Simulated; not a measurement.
# Ionising uranium step by step, U²³⁺ to U⁴⁵⁺, part 2 of 2

How much does each further electron of uranium cost? Each ion is computed in its NIST ground configuration. The LB94 potential has no energy functional, so minus the highest eigenvalue is the estimate.

The radial solver; Dirac Kohn-Sham, LB94 model potential, spin-unpolarised, spherical densities, finite nucleus; open shells fill j = l - 1/2 first. In the logs a row gives level, spin channel, occupation and eigenvalue; Etot, Ekin, Encl (electron-nucleus), Eh (Hartree) and Exc are energies, all in hartree; err is the last residual, it the number of iterations.

**20. U⁴¹⁺, [Kr] 4d10 4f5**

The run's settings:

```text
Z 92
configuration [Kr] 4d10 4f5 5s0 5p0
relativity Dirac
functional lda,pw
model_potential LB94
spin unpolarised
j_filling energy
nucleus finite rms 5.8571 fm
c 137.035999084
```

Standard output:

```text
1s1/2   1   2.0000       -4325.07410642
2s1/2   1   2.0000        -858.94154507
2p1/2   1   2.0000        -831.96106708
2p3/2   1   4.0000        -690.25944568
3s1/2   1   2.0000        -262.65198253
3p1/2   1   2.0000        -250.14923270
3p3/2   1   4.0000        -217.22313828
3d3/2   1   4.0000        -197.05626911
3d5/2   1   6.0000        -190.35519972
4s1/2   1   2.0000        -107.60122676
4p1/2   1   2.0000        -101.95211744
4p3/2   1   4.0000         -92.37059475
4d3/2   1   4.0000         -83.31218818
4d5/2   1   6.0000         -81.43257126
4f5/2   1   5.0000         -70.14543034
4f7/2   1   0.0000         -69.59129704
5s1/2   1   0.0000         -58.11525294
5p1/2   1   0.0000         -55.50684445
5p3/2   1   0.0000         -51.76044489
Etot None
Ekin 33365.30485276236
Encl -66757.46980390477
Eh 6731.058210202814
Exc None
err 1.294674669876115e-08
it 14
```

The top filled level is 4f5/2, -1908.8 eV.

**21. U⁴²⁺, [Kr] 4d10 4f4**

Changes since step 20:

```diff
@@ -1,3 +1,3 @@
 Z 92
-configuration [Kr] 4d10 4f5 5s0 5p0
+configuration [Kr] 4d10 4f4
 relativity Dirac
```

Standard output:

```text
1s1/2   1   2.0000       -4328.18868414
2s1/2   1   2.0000        -862.12073198
2p1/2   1   2.0000        -835.12347545
2p3/2   1   4.0000        -693.43725319
3s1/2   1   2.0000        -265.85342392
3p1/2   1   2.0000        -253.35752794
3p3/2   1   4.0000        -220.40297234
3d3/2   1   4.0000        -200.26420483
3d5/2   1   6.0000        -193.55864390
4s1/2   1   2.0000        -110.26902218
4p1/2   1   2.0000        -104.63091865
4p3/2   1   4.0000         -94.93597166
4d3/2   1   4.0000         -85.91285728
4d5/2   1   6.0000         -84.00254187
4f5/2   1   4.0000         -72.84951559
4f7/2   1   0.0000         -72.28174385
Etot None
Ekin 33295.91049808875
Encl -66472.68997768169
Eh 6582.341169843252
Exc None
err 1.1072977058383597e-08
it 14
```

Highest occupied level: 4f5/2 at -1982.3 eV.

**22. U⁴³⁺, [Kr] 4d10 4f3**

Changes since step 21:

```diff
@@ -1,3 +1,3 @@
 Z 92
-configuration [Kr] 4d10 4f4
+configuration [Kr] 4d10 4f3 5s0 5p0
 relativity Dirac
```

Standard output:

```text
1s1/2   1   2.0000       -4331.35742547
2s1/2   1   2.0000        -865.35599699
2p1/2   1   2.0000        -838.34150332
2p3/2   1   4.0000        -696.67108401
3s1/2   1   2.0000        -269.10766437
3p1/2   1   2.0000        -256.61942267
3p3/2   1   4.0000        -223.63421632
3d3/2   1   4.0000        -203.52606569
3d5/2   1   6.0000        -196.81556885
4s1/2   1   2.0000        -112.96632057
4p1/2   1   2.0000        -107.34022527
4p3/2   1   4.0000         -97.52958017
4d3/2   1   4.0000         -88.54460617
4d5/2   1   6.0000         -86.60309098
4f5/2   1   3.0000         -75.59221147
4f7/2   1   0.0000         -75.01052198
5s1/2   1   0.0000         -61.86765747
5p1/2   1   0.0000         -59.24279433
5p3/2   1   0.0000         -55.30528419
Etot None
Ekin 33223.766985219365
Encl -66182.98807994521
Eh 6434.132142869387
Exc None
err 9.284931415996525e-09
it 14
```

The top filled level is 4f5/2, -2057.0 eV.

**23. U⁴⁴⁺, [Kr] 4d10 4f2**

Changes since step 22:

```diff
@@ -1,3 +1,3 @@
 Z 92
-configuration [Kr] 4d10 4f3 5s0 5p0
+configuration [Kr] 4d10 4f2 5s0 5p0
 relativity Dirac
```

Standard output:

```text
1s1/2   1   2.0000       -4334.58037427
2s1/2   1   2.0000        -868.64737890
2p1/2   1   2.0000        -841.61519242
2p3/2   1   4.0000        -699.96097593
3s1/2   1   2.0000        -272.41449005
3p1/2   1   2.0000        -259.93474299
3p3/2   1   4.0000        -226.91661579
3d3/2   1   4.0000        -206.84170688
3d5/2   1   6.0000        -200.12581278
4s1/2   1   2.0000        -115.69265060
4p1/2   1   2.0000        -110.07959654
4p3/2   1   4.0000        -100.15106457
4d3/2   1   4.0000         -91.20712442
4d5/2   1   6.0000         -89.23392362
4f5/2   1   2.0000         -78.37327692
4f7/2   1   0.0000         -77.77738370
5s1/2   1   0.0000         -63.77468429
5p1/2   1   0.0000         -61.14340493
5p3/2   1   0.0000         -57.10940312
Etot None
Ekin 33148.82287686221
Encl -65888.3601266187
Eh 6286.519169252137
Exc None
err 9.11421305779227e-09
it 14
```

The top filled level is 4f5/2, -2132.6 eV.

**24. U⁴⁵⁺, [Kr] 4d10 4f1**

Changes since step 23:

```diff
@@ -1,3 +1,3 @@
 Z 92
-configuration [Kr] 4d10 4f2 5s0 5p0
+configuration [Kr] 4d10 4f1
 relativity Dirac
```

Standard output:

```text
1s1/2   1   2.0000       -4337.85759802
2s1/2   1   2.0000        -871.99494016
2p1/2   1   2.0000        -844.94460813
2p3/2   1   4.0000        -703.30699035
3s1/2   1   2.0000        -275.77370827
3p1/2   1   2.0000        -263.30333689
3p3/2   1   4.0000        -230.24993672
3d3/2   1   4.0000        -210.21100627
3d5/2   1   6.0000        -203.48923648
4s1/2   1   2.0000        -118.44754634
4p1/2   1   2.0000        -112.84859610
4p3/2   1   4.0000        -102.80007478
4d3/2   1   4.0000         -93.90010325
4d5/2   1   6.0000         -91.89474619
4f5/2   1   1.0000         -81.19247346
4f7/2   1   0.0000         -80.58208340
Etot None
Ekin 33071.02568133291
Encl -65588.79996194792
Eh 6139.588941468673
Exc None
err 7.988584448180349e-09
it 14
```

Highest occupied level: 4f5/2 at -2209.4 eV.

**25. Results**

The summary covers parts 1 to 2.

```csv
species,configuration,−ε(HOMO) (eV),NIST (eV),error (%)
U²³⁺,[Xe] 4f14 5d1,590.68,585 (theory),+1.0
U²⁴⁺,[Xe] 4f14,722.53,730 (theory),-1.0
U²⁵⁺,[Kr] 4d10 4f14 5s2 5p5,755.59,770 (theory),-1.9
U²⁶⁺,[Kr] 4d10 4f14 5s2 5p4,789.05,800 (theory),-1.4
U²⁷⁺,[Kr] 4d10 4f14 5s2 5p3,822.94,840 (theory),-2.0
U²⁸⁺,[Kr] 4d10 4f14 5s2 5p2,929.79,930 (theory),-0.0
U²⁹⁺,[Kr] 4d10 4f14 5s2 5p1,967.13,970 (theory),-0.3
U³⁰⁺,[Kr] 4d10 4f14 5s2,1071.6,1070 (theory),+0.1
U³¹⁺,[Kr] 4d10 4f14 5s1,1110.7,1110 (theory),+0.1
U³²⁺,[Kr] 4d10 4f14,1285.3,1210 (theory),+6.2
U³³⁺,[Kr] 4d10 4f13,1348.5,1290 (theory),+4.5
U³⁴⁺,[Kr] 4d10 4f12,1412.8,1370 (theory),+3.1
U³⁵⁺,[Kr] 4d10 4f11,1478.3,1440 (theory),+2.7
U³⁶⁺,[Kr] 4d10 4f10,1544.8,1520 (theory),+1.6
U³⁷⁺,[Kr] 4d10 4f9,1612.4,1590 (theory),+1.4
U³⁸⁺,[Kr] 4d10 4f8,1681.0,1670 (theory),+0.7
U³⁹⁺,[Kr] 4d10 4f7,1750.7,1750 (theory),+0.0
U⁴⁰⁺,[Kr] 4d10 4f6,1836.2,1830 (theory),+0.3
U⁴¹⁺,[Kr] 4d10 4f5,1908.8,1910 (theory),-0.1
U⁴²⁺,[Kr] 4d10 4f4,1982.3,1990 (theory),-0.4
U⁴³⁺,[Kr] 4d10 4f3,2057.0,2070 (theory),-0.6
U⁴⁴⁺,[Kr] 4d10 4f2,2132.6,2140 (theory),-0.3
U⁴⁵⁺,[Kr] 4d10 4f1,2209.4,2220 (theory),-0.5
```

What this shows: Reference values: NIST Atomic Spectra Database (exp. measured, semi-emp. semi-empirical, theory a theoretical value adopted there). Per unit of the charge left behind, the cost jumps most at U²⁴⁺ ([Xe] 4f14): from 590.68 to 722.53 eV. There the highest level belongs to another shell. Spin polarisation and multiplet splitting are left out.

Time and hardware: 23 timed runs behind this took 0.23 to 0.31 s of wall time each (median 0.26 s), on one thread (processor not recorded).
